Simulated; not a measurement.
# CH₃F₂NSi: single points with varied inputs

How do the results and run time of CH₃F₂NSi respond when the settings are drawn wide?

Method: the settings change from run to run; program: unnamed code, Gaussian basis.

### 1 The molecule

An earlier PBE0-D4 in a triple-zeta def2 set relaxation fixed the geometry.

SMILES `C=N[SiH](F)F`, 8 atoms, charge 0, spin multiplicity 1.

Atoms are counted from 1 here; the program's logs count them from 0.

Bond lengths: C1–N2 1.258 Å, C1–H6 1.096 Å, C1–H7 1.099 Å, N2–Si3 1.711 Å, Si3–F4 1.591 Å, Si3–F5 1.582 Å, Si3–H8 1.468 Å. Angles: N2–C1–H6 120.1°, N2–C1–H7 124.1°, H6–C1–H7 115.7°, C1–N2–Si3 127.5°, N2–Si3–F4 112.8°, N2–Si3–F5 107.9°, N2–Si3–H8 110.9°, F4–Si3–F5 106.7°, F4–Si3–H8 108.8°, F5–Si3–H8 109.6°.

### 2 B3LYP5/def2-mTZVP

This run has unrestricted orbitals, high accuracy.

File in.yaml:

```yaml
crystal:
  periodic: [false, false, false]
  atoms:
    - {symbol: C, position_ang: [0.398858, 1.472455, 0.068205]}
    - {symbol: N, position_ang: [-0.393062, 0.570772, 0.446173]}
    - {symbol: Si, position_ang: [-0.390032, -1.076614, -0.014653]}
    - {symbol: F, position_ang: [0.815047, -1.443260, -0.986462]}
    - {symbol: F, position_ang: [-0.199602, -1.946953, 1.292211]}
    - {symbol: H, position_ang: [0.277723, 2.498801, 0.432558]}
    - {symbol: H, position_ang: [1.236216, 1.307532, -0.624728]}
    - {symbol: H, position_ang: [-1.652848, -1.439932, -0.669203]}
basis:
  gaussian: {orbitals: def2-mTZVP}
magnetization: {spin_polarized: true, initial_magnetization: 0}
hamiltonian: {xc: {name: B3LYP5}}
accuracy: high
output: {forces: true}
```

Command:

```sh
$ dft run in.yaml --threads 2 --pin off --events-out ev --progress --plain --max-ram 4352MiB
```

Output:

```text
Functional definition: B3LYP5
  name "B3LYP5"
  cite "Stephens, Devlin, Chabalowski & Frisch, J. Phys. Chem. 98, 11623 (1994) doi:10.1021/j100096a001"
  cite "Becke, Phys. Rev. A 38, 3098 (1988) doi:10.1103/PhysRevA.38.3098"
  cite "Lee, Yang & Parr, Phys. Rev. B 37, 785 (1988) doi:10.1103/PhysRevB.37.785"
  cite "Vosko, Wilk & Nusair, Can. J. Phys. 58, 1200 (1980) doi:10.1139/p80-159"
  parameter a0 = 0.2
  parameter ax = 0.72
  parameter ac = 0.81
  exchange = (1 - a0 - ax)*slater_x + ax*b88_x + a0*exact_x
  correlation = (1 - ac)*vwn5_c + ac*lyp_c
2114 factors; integrals over basis functions are off by at most 3.7e-9 eV
mean field evaluation 1: about -15881.4944 eV, gradient 4.9e1 eV
mean field evaluation 2: about -15869.8523 eV, gradient 7.3e1 eV
mean field evaluation 4: about -15889.2899 eV, gradient 5.4e0 eV
mean field evaluation 8: about -15889.4149 eV, gradient 3.9e-2 eV
mean field evaluation 16: about -15889.4149 eV, gradient 5.8e-6 eV
mean field -15889.41494301 eV, -583.9252289233 hartree, gradient 4.0e-8 eV, S^2 0.000000; 0 other end points of the search recorded, 0 dependent functions left out
the calculation of the forces begins
reference -15889.41498509 eV, -583.9252304698 hartree; 24, 24 occupied and 83, 83 virtual orbitals, 2114 factors
Total energy: -15889.41498509 eV, -583.9252304698 hartree
Atom 0 at     0.398858     1.472455     0.068205 Å, force     0.189429     0.279849    -0.078203 eV/Å
Atom 1 at    -0.393062     0.570772     0.446173 Å, force    -0.186088     0.033357     0.147934 eV/Å
Atom 2 at    -0.390032    -1.076614    -0.014653 Å, force    -0.656886     0.121767    -0.204406 eV/Å
Atom 3 at     0.815047    -1.443260    -0.986462 Å, force     0.450696    -0.139940    -0.361778 eV/Å
Atom 4 at    -0.199602    -1.946953     1.292211 Å, force     0.075170    -0.339251     0.478075 eV/Å
Atom 5 at     0.277723     2.498801     0.432558 Å, force     0.034325    -0.040465    -0.033164 eV/Å
Atom 6 at     1.236216     1.307532    -0.624728 Å, force     0.005662     0.068029     0.013497 eV/Å
Atom 7 at    -1.652848    -1.439932    -0.669203 Å, force     0.087690     0.016653     0.038045 eV/Å
Dipole moment:     0.054898     0.409941    -0.241048 e Å
```

Wall time 11 s (2 threads of Arm Neoverse V1, shared host); peak memory 0.56 GiB.

Largest force 0.699 eV/Å, dipole 2.30 D, ⟨S²⟩ 0.000.

### 3 HSE06/def2-mTZVP

Set apart from the defaults: charge +1, multiplicity 2, density fitting with def2-universal-jkfit, a grid of angular degree 11, finite nuclei, D3(BJ) dispersion.

in.yaml: that of step 2 with these lines changed.

```diff
@@ -12,6 +12,6 @@
 basis:
-  gaussian: {orbitals: def2-mTZVP}
-magnetization: {spin_polarized: true, initial_magnetization: 0}
-hamiltonian: {xc: {name: B3LYP5}}
-accuracy: high
+  gaussian: {orbitals: def2-mTZVP, fitting: {mean_field: def2-universal-jkfit}, final_grid: {core_spheres: 5, valence_spheres: 4, degree: 11}, nuclear_model: gaussian}
+total_charge: 1
+magnetization: {spin_polarized: true, initial_magnetization: 1}
+hamiltonian: {xc: {name: HSE06}, dispersion: d3bj}
 output: {forces: true}
```

Same command.

Output:

```text
Functional definition: HSE06
  name "HSE06"
  cite "Heyd, Scuseria & Ernzerhof, J. Chem. Phys. 118, 8207 (2003) doi:10.1063/1.1564060"
  cite "Krukau, Vydrov, Izmaylov & Scuseria, J. Chem. Phys. 125, 224106 (2006) doi:10.1063/1.2404663"
  cite "Heyd & Scuseria, J. Chem. Phys. 120, 7274 (2004) doi:10.1063/1.1668634"
  cite "Ernzerhof & Perdew, J. Chem. Phys. 109, 3313 (1998) doi:10.1063/1.476928"
  cite "Perdew, Burke & Ernzerhof, Phys. Rev. Lett. 77, 3865 (1996) doi:10.1103/PhysRevLett.77.3865"
  parent pbe
  parameter a = 0.25
  parameter omega = 0.11/bohr
  # The whole range is PBE's own exchange, as in plane waves. The composition of these papers is wPBEh.
  exchange = pbe_x - a*pbe_x_sr(omega) + a*exact_x_sr(omega)
  correlation = pbe_c
488 factors; integrals over basis functions are off by at most 1.6e0 eV
488 factors; integrals over basis functions are off by at most 1.8e-7 eV
mean field evaluation 1: about -15858.9480 eV, gradient 6.3e1 eV
mean field evaluation 2: about -15835.8643 eV, gradient 1.0e2 eV
mean field evaluation 4: about -15871.2307 eV, gradient 4.2e0 eV
mean field evaluation 8: about -15871.3382 eV, gradient 3.1e-1 eV
mean field evaluation 16: about -15871.3398 eV, gradient 4.6e-4 eV
mean field -15871.33979340 eV, -583.2609794269 hartree, gradient 7.6e-5 eV, S^2 0.760898; 0 other end points of the search recorded, 0 dependent functions left out
the calculation of the forces begins
reference -15871.33981980 eV, -583.2609803972 hartree; 24, 23 occupied and 83, 84 virtual orbitals, 488 factors
Total energy: -15871.43500898 eV, -583.2644785351 hartree
Atom 0 at     0.398858     1.472455     0.068205 Å, force    -1.468304    -0.080641     1.169684 eV/Å
Atom 1 at    -0.393062     0.570772     0.446173 Å, force     2.567896     3.170300    -0.912407 eV/Å
Atom 2 at    -0.390032    -1.076614    -0.014653 Å, force    -0.973059    -5.542349    -0.392597 eV/Å
Atom 3 at     0.815047    -1.443260    -0.986462 Å, force    -0.321033     1.077353     0.541164 eV/Å
Atom 4 at    -0.199602    -1.946953     1.292211 Å, force     0.009277     0.952353    -0.378733 eV/Å
Atom 5 at     0.277723     2.498801     0.432558 Å, force    -0.020289     0.200452     0.117366 eV/Å
Atom 6 at     1.236216     1.307532    -0.624728 Å, force     0.076790    -0.207112    -0.180238 eV/Å
Atom 7 at    -1.652848    -1.439932    -0.669203 Å, force     0.128724     0.429643     0.035762 eV/Å
Dipole moment:    -0.010579     1.609661    -0.168805 e Å
```

Wall time 2.1 s (2 threads of Arm Neoverse V1, shared host).

Largest force 5.641 eV/Å, ⟨S²⟩ 0.761.

### 4 SVWN5/aug-cc-pVDZ

in.yaml: that of step 3 with these lines changed.

```diff
@@ -12,6 +12,4 @@
 basis:
-  gaussian: {orbitals: def2-mTZVP, fitting: {mean_field: def2-universal-jkfit}, final_grid: {core_spheres: 5, valence_spheres: 4, degree: 11}, nuclear_model: gaussian}
-total_charge: 1
-magnetization: {spin_polarized: true, initial_magnetization: 1}
-hamiltonian: {xc: {name: HSE06}, dispersion: d3bj}
+  gaussian: {orbitals: aug-cc-pVDZ}
+hamiltonian: {xc: {name: SVWN5}}
 output: {forces: true}
```

The command is unchanged.

Output:

```text
Functional definition: SVWN5
  name "SVWN5"
  cite "Dirac, Proc. Camb. Phil. Soc. 26, 376 (1930) doi:10.1017/S0305004100016108"
  cite "Slater, Phys. Rev. 81, 385 (1951) doi:10.1103/PhysRev.81.385"
  cite "Vosko, Wilk & Nusair, Can. J. Phys. 58, 1200 (1980) doi:10.1139/p80-159"
  exchange = slater_x
  correlation = vwn5_c
1349 factors; their error is unknown
mean field evaluation 1: about -15792.5329 eV, gradient 7.2e1 eV
mean field evaluation 2: about -15758.6840 eV, gradient 1.4e2 eV
mean field evaluation 4: about -15802.2440 eV, gradient 1.8e1 eV
mean field evaluation 8: about -15802.8969 eV, gradient 8.1e-2 eV
mean field evaluation 16: about -15802.8387 eV, gradient 5.9e-5 eV
mean field -15802.83873247 eV, -580.7436118694 hartree, gradient 5.9e-5 eV, S^2 0.000000; 0 other end points of the search recorded, 0 dependent functions left out
the calculation of the forces begins
reference -15802.83879913 eV, -580.7436143190 hartree; 24, 24 occupied and 122, 122 virtual orbitals, 1349 factors
Total energy: -15802.83879913 eV, -580.7436143190 hartree
Atom 0 at     0.398858     1.472455     0.068205 Å, force     0.206200     0.174824    -0.119526 eV/Å
Atom 1 at    -0.393062     0.570772     0.446173 Å, force    -0.580288    -0.065213     0.513030 eV/Å
Atom 2 at    -0.390032    -1.076614    -0.014653 Å, force    -1.143477     0.843487    -0.417571 eV/Å
Atom 3 at     0.815047    -1.443260    -0.986462 Å, force     1.283672    -0.390793    -0.959384 eV/Å
Atom 4 at    -0.199602    -1.946953     1.292211 Å, force     0.244785    -0.870275     1.351615 eV/Å
Atom 5 at     0.277723     2.498801     0.432558 Å, force    -0.089397     0.543897     0.215547 eV/Å
Atom 6 at     1.236216     1.307532    -0.624728 Å, force     0.458730    -0.126139    -0.392975 eV/Å
Atom 7 at    -1.652848    -1.439932    -0.669203 Å, force    -0.380225    -0.109789    -0.190737 eV/Å
Dipole moment:     0.042750     0.402026    -0.217944 e Å
```

Run time: 1.9 s. Hardware: 2 threads of Arm Neoverse V1, shared host.

Largest force 1.650 eV/Å, dipole 2.21 D.

### 5 PBE/aug-cc-pVDZ

Options: unrestricted orbitals, D3(BJ) dispersion.

in.yaml: that of step 4 with these lines changed.

```diff
@@ -13,3 +13,3 @@
   gaussian: {orbitals: aug-cc-pVDZ}
-hamiltonian: {xc: {name: SVWN5}}
-output: {forces: true}
+magnetization: {spin_polarized: true, initial_magnetization: 0}
+hamiltonian: {xc: {name: PBE}, dispersion: d3bj}
```

The command is unchanged.

Output:

```text
Functional definition: PBE
  name "PBE"
  cite "Perdew, Burke & Ernzerhof, Phys. Rev. Lett. 77, 3865 (1996) doi:10.1103/PhysRevLett.77.3865"
  parent pbe
  parameter kappa = 0.804
  parameter beta = 0.06672455060314922
  exchange = pbe_x(kappa = kappa, mu = beta*pi^2/3)
  correlation = pbe_c(beta = beta)
1349 factors; their error is unknown
mean field evaluation 1: about -15868.2628 eV, gradient 5.1e1 eV
mean field evaluation 2: about -15835.6449 eV, gradient 9.6e1 eV
mean field evaluation 4: about -15877.9252 eV, gradient 1.2e1 eV
mean field evaluation 8: about -15878.5562 eV, gradient 2.0e-1 eV
mean field evaluation 16: about -15878.4942 eV, gradient 7.7e-5 eV
mean field -15878.49422619 eV, -583.5238999826 hartree, gradient 2.9e-5 eV, S^2 0.000000; 0 other end points of the search recorded, 0 dependent functions left out
reference -15878.49429351 eV, -583.5239024564 hartree; 24, 24 occupied and 122, 122 virtual orbitals, 1349 factors
Total energy: -15878.63861438 eV, -583.5292061506 hartree
```

Wall time 4.7 s (2 threads of Arm Neoverse V1, shared host).

⟨S²⟩ 0.000.

### 6 SPW92/def2-SVPD

This run has atoms shaken by 0.03 Å, the search for lower states set to full.

File in.yaml:

```yaml
crystal:
  periodic: [false, false, false]
  atoms:
    - {symbol: C, position_ang: [0.382804, 1.424962, 0.043754]}
    - {symbol: N, position_ang: [-0.427551, 0.600551, 0.473272]}
    - {symbol: Si, position_ang: [-0.391962, -1.102007, -0.055591]}
    - {symbol: F, position_ang: [0.833488, -1.391327, -1.018814]}
    - {symbol: F, position_ang: [-0.235935, -1.924278, 1.325100]}
    - {symbol: H, position_ang: [0.253922, 2.509522, 0.514158]}
    - {symbol: H, position_ang: [1.312808, 1.319219, -0.541996]}
    - {symbol: H, position_ang: [-1.684471, -1.422120, -0.723466]}
basis:
  gaussian: {orbitals: def2-SVPD}
hamiltonian: {xc: {name: SPW92}}
scf: {lower_state_search: full}
```

Launched as before.

Output:

```text
Functional definition: SPW92
  name "SPW92"
  cite "Dirac, Proc. Camb. Phil. Soc. 26, 376 (1930) doi:10.1017/S0305004100016108"
  cite "Slater, Phys. Rev. 81, 385 (1951) doi:10.1103/PhysRev.81.385"
  cite "Perdew & Wang, Phys. Rev. B 45, 13244 (1992) doi:10.1103/PhysRevB.45.13244"
  exchange = slater_x
  correlation = pw_c
1134 factors; their error is unknown
mean field evaluation 1: about -15785.5382 eV, gradient 6.5e1 eV
mean field evaluation 2: about -15758.7940 eV, gradient 1.3e2 eV
mean field evaluation 4: about -15793.3959 eV, gradient 1.4e1 eV
mean field evaluation 8: about -15793.7922 eV, gradient 2.1e-1 eV
mean field evaluation 16: about -15793.7440 eV, gradient 1.4e-4 eV
mean field -15793.74402221 eV, -580.4093874320 hartree, gradient 3.0e-5 eV, S^2 0.000000; 0 other end points of the search recorded, 0 dependent functions left out
reference -15793.74406614 eV, -580.4093890463 hartree; 24, 24 occupied and 110, 110 virtual orbitals, 1134 factors
Total energy: -15793.74406614 eV, -580.4093890463 hartree
```

Run time: 1.1 s. Hardware: 2 threads of Arm Neoverse V1, shared host.

### 7 r2SCANh/x2c-TZVPPall

Options: unrestricted orbitals, D3(BJ) dispersion.

File in.yaml:

```yaml
crystal:
  periodic: [false, false, false]
  atoms:
    - {symbol: C, position_ang: [0.398858, 1.472455, 0.068205]}
    - {symbol: N, position_ang: [-0.393062, 0.570772, 0.446173]}
    - {symbol: Si, position_ang: [-0.390032, -1.076614, -0.014653]}
    - {symbol: F, position_ang: [0.815047, -1.443260, -0.986462]}
    - {symbol: F, position_ang: [-0.199602, -1.946953, 1.292211]}
    - {symbol: H, position_ang: [0.277723, 2.498801, 0.432558]}
    - {symbol: H, position_ang: [1.236216, 1.307532, -0.624728]}
    - {symbol: H, position_ang: [-1.652848, -1.439932, -0.669203]}
basis:
  gaussian: {orbitals: x2c-TZVPPall}
magnetization: {spin_polarized: true, initial_magnetization: 0}
hamiltonian: {xc: {name: r2SCANh}, dispersion: d3bj}
output: {forces: true}
```

The command is unchanged.

Output:

```text
Warning: the engine holds no damping parameters fitted to this dispersion correction and functional, so the run takes those fitted to r2scanh beside the three-body term, which d3bj leaves out (hamiltonian.dispersion, under Limitations)
Functional definition: r2SCANh
  name "r2SCANh"
  cite "Bursch, Neugebauer, Ehlert & Grimme, J. Chem. Phys. 156, 134105 (2022) doi:10.1063/5.0086040"
  cite "Furness, Kaplan, Ning, Perdew & Sun, J. Phys. Chem. Lett. 11, 8208 (2020) doi:10.1021/acs.jpclett.0c02405"
  cite "Furness, Kaplan, Ning, Perdew & Sun, J. Phys. Chem. Lett. 11, 9248 (2020) doi:10.1021/acs.jpclett.0c03077"
  parent r2scan
  parameter a = 0.1
  parameter k0 = 0.174
  parameter k1 = 0.065
  parameter a1 = 4.9479
  exchange = (1 - a)*r2scan_x(k0 = k0, k1 = k1, a1 = a1) + a*exact_x
  correlation = r2scan_c
1126 factors; their error is unknown
mean field evaluation 1: about -15905.2177 eV, gradient 4.5e1 eV
mean field evaluation 2: about -15895.9572 eV, gradient 6.6e1 eV
mean field evaluation 4: about -15912.0401 eV, gradient 4.8e0 eV
mean field evaluation 8: about -15912.1304 eV, gradient 2.6e-1 eV
mean field evaluation 16: about -15912.1305 eV, gradient 5.9e-5 eV
mean field -15912.13050747 eV, -584.7600105202 hartree, gradient 5.9e-5 eV, S^2 0.000000; 0 other end points of the search recorded, 0 dependent functions left out
the calculation of the forces begins
reference -15912.13051819 eV, -584.7600109140 hartree; 24, 24 occupied and 184, 184 virtual orbitals, 1126 factors
Total energy: -15912.17149829 eV, -584.7615169048 hartree
Relativity: scalar
Atom 0 at     0.398858     1.472455     0.068205 Å, force     0.043451     0.043529    -0.027874 eV/Å
Atom 1 at    -0.393062     0.570772     0.446173 Å, force    -0.022899    -0.099173    -0.005271 eV/Å
Atom 2 at    -0.390032    -1.076614    -0.014653 Å, force     0.029832    -0.031856     0.001768 eV/Å
Atom 3 at     0.815047    -1.443260    -0.986462 Å, force    -0.096466     0.037974     0.088400 eV/Å
Atom 4 at    -0.199602    -1.946953     1.292211 Å, force    -0.012955     0.078982    -0.116717 eV/Å
Atom 5 at     0.277723     2.498801     0.432558 Å, force     0.009597    -0.064435    -0.021606 eV/Å
Atom 6 at     1.236216     1.307532    -0.624728 Å, force    -0.040991     0.005250     0.032792 eV/Å
Atom 7 at    -1.652848    -1.439932    -0.669203 Å, force     0.090432     0.029730     0.048509 eV/Å
Dipole moment:     0.061890     0.404764    -0.212030 e Å
```

Run time: 14 s. Hardware: 2 threads of Arm Neoverse V1, shared host; peak memory 0.66 GiB.

Largest force 0.142 eV/Å, dipole 2.21 D, ⟨S²⟩ 0.000.

### 8 wB97X-V/aug-pcseg-2

Options: atoms shaken by 0.03 Å.

File in.yaml:

```yaml
crystal:
  periodic: [false, false, false]
  atoms:
    - {symbol: C, position_ang: [0.420165, 1.510774, 0.038325]}
    - {symbol: N, position_ang: [-0.397312, 0.575464, 0.482507]}
    - {symbol: Si, position_ang: [-0.423384, -1.128258, 0.019823]}
    - {symbol: F, position_ang: [0.813708, -1.466944, -0.959854]}
    - {symbol: F, position_ang: [-0.171510, -1.933868, 1.309709]}
    - {symbol: H, position_ang: [0.312074, 2.489455, 0.455446]}
    - {symbol: H, position_ang: [1.220707, 1.305288, -0.646286]}
    - {symbol: H, position_ang: [-1.641274, -1.452785, -0.655611]}
basis:
  gaussian: {orbitals: aug-pcseg-2}
hamiltonian: {xc: {name: wB97X-V}}
output: {forces: true}
```

The command is unchanged.

Output:

```text
Functional definition: wB97X-V
  name "wB97X-V"
  cite "Mardirossian & Head-Gordon, Phys. Chem. Chem. Phys. 16, 9904 (2014) doi:10.1039/C3CP54374A"
  cite "Becke, J. Chem. Phys. 107, 8554 (1997) doi:10.1063/1.475007"
  cite "Vydrov & Van Voorhis, J. Chem. Phys. 133, 244103 (2010) doi:10.1063/1.3521275"
  parameter omega = 0.3/bohr
  parameter cx = 0.167
  parameter cx1 = 0.603
  parameter cx2 = 1.194
  parameter css0 = 0.556
  parameter css1 = -0.257
  parameter cos0 = 1.219
  parameter cos1 = -1.850
  parameter b = 6.0
  parameter c = 0.01
  exchange = spin_sum(e_x_unif_sr(omega)*poly(b97_u_x, 1 - cx, cx1, cx2)) + cx*exact_x_sr(omega) + exact_x_lr(omega)
  correlation = spin_sum(e_c_pw_same_spin*poly(b97_u_same, css0, css1))
      + integral(e_c_pw_opposite_spin*poly(b97_u_opposite, cos0, cos1)) + vv10(b, c)
1302 factors; their error is unknown
530 factors; integrals over basis functions are off by at most 3.5e-5 eV
mean field evaluation 1: about -15885.2526 eV, gradient 5.5e1 eV
mean field evaluation 2: about -15885.1242 eV, gradient 5.8e1 eV
mean field evaluation 4: about -15890.4137 eV, gradient 2.7e0 eV
mean field evaluation 8: about -15890.4367 eV, gradient 3.8e-2 eV
mean field evaluation 16: about -15890.4518 eV, gradient 2.5e-4 eV
mean field -15890.45176285 eV, -583.9633313498 hartree, gradient 6.5e-5 eV, S^2 0.000000; 0 other end points of the search recorded, 0 dependent functions left out
the calculation of the forces begins
reference -15890.45175973 eV, -583.9633312350 hartree; 24, 24 occupied and 279, 279 virtual orbitals, 1302 factors
Total energy: -15890.45175973 eV, -583.9633312350 hartree
Atom 0 at     0.420165     1.510774     0.038325 Å, force    -2.510581    -3.390878     1.689736 eV/Å
Atom 1 at    -0.397312     0.575464     0.482507 Å, force     1.772421     1.417547    -1.434931 eV/Å
Atom 2 at    -0.423384    -1.128258     0.019823 Å, force     1.385828     2.523004    -1.145474 eV/Å
Atom 3 at     0.813708    -1.466944    -0.959854 Å, force    -0.454623     0.013043     0.220576 eV/Å
Atom 4 at    -0.171510    -1.933868     1.309709 Å, force     0.033414    -1.022460     1.368593 eV/Å
Atom 5 at     0.312074     2.489455     0.455446 Å, force    -0.013493     0.791829     0.080376 eV/Å
Atom 6 at     1.220707     1.305288    -0.646286 Å, force     0.469665    -0.029720    -0.562121 eV/Å
Atom 7 at    -1.641274    -1.452785    -0.655611 Å, force    -0.682630    -0.302364    -0.216756 eV/Å
Dipole moment:     0.014454     0.329388    -0.215109 e Å
```

Wall time 26 s (2 threads of Arm Neoverse V1, shared host); peak memory 1.3 GiB.

Largest force 4.545 eV/Å, dipole 1.89 D.

[end of part 1 of 2]
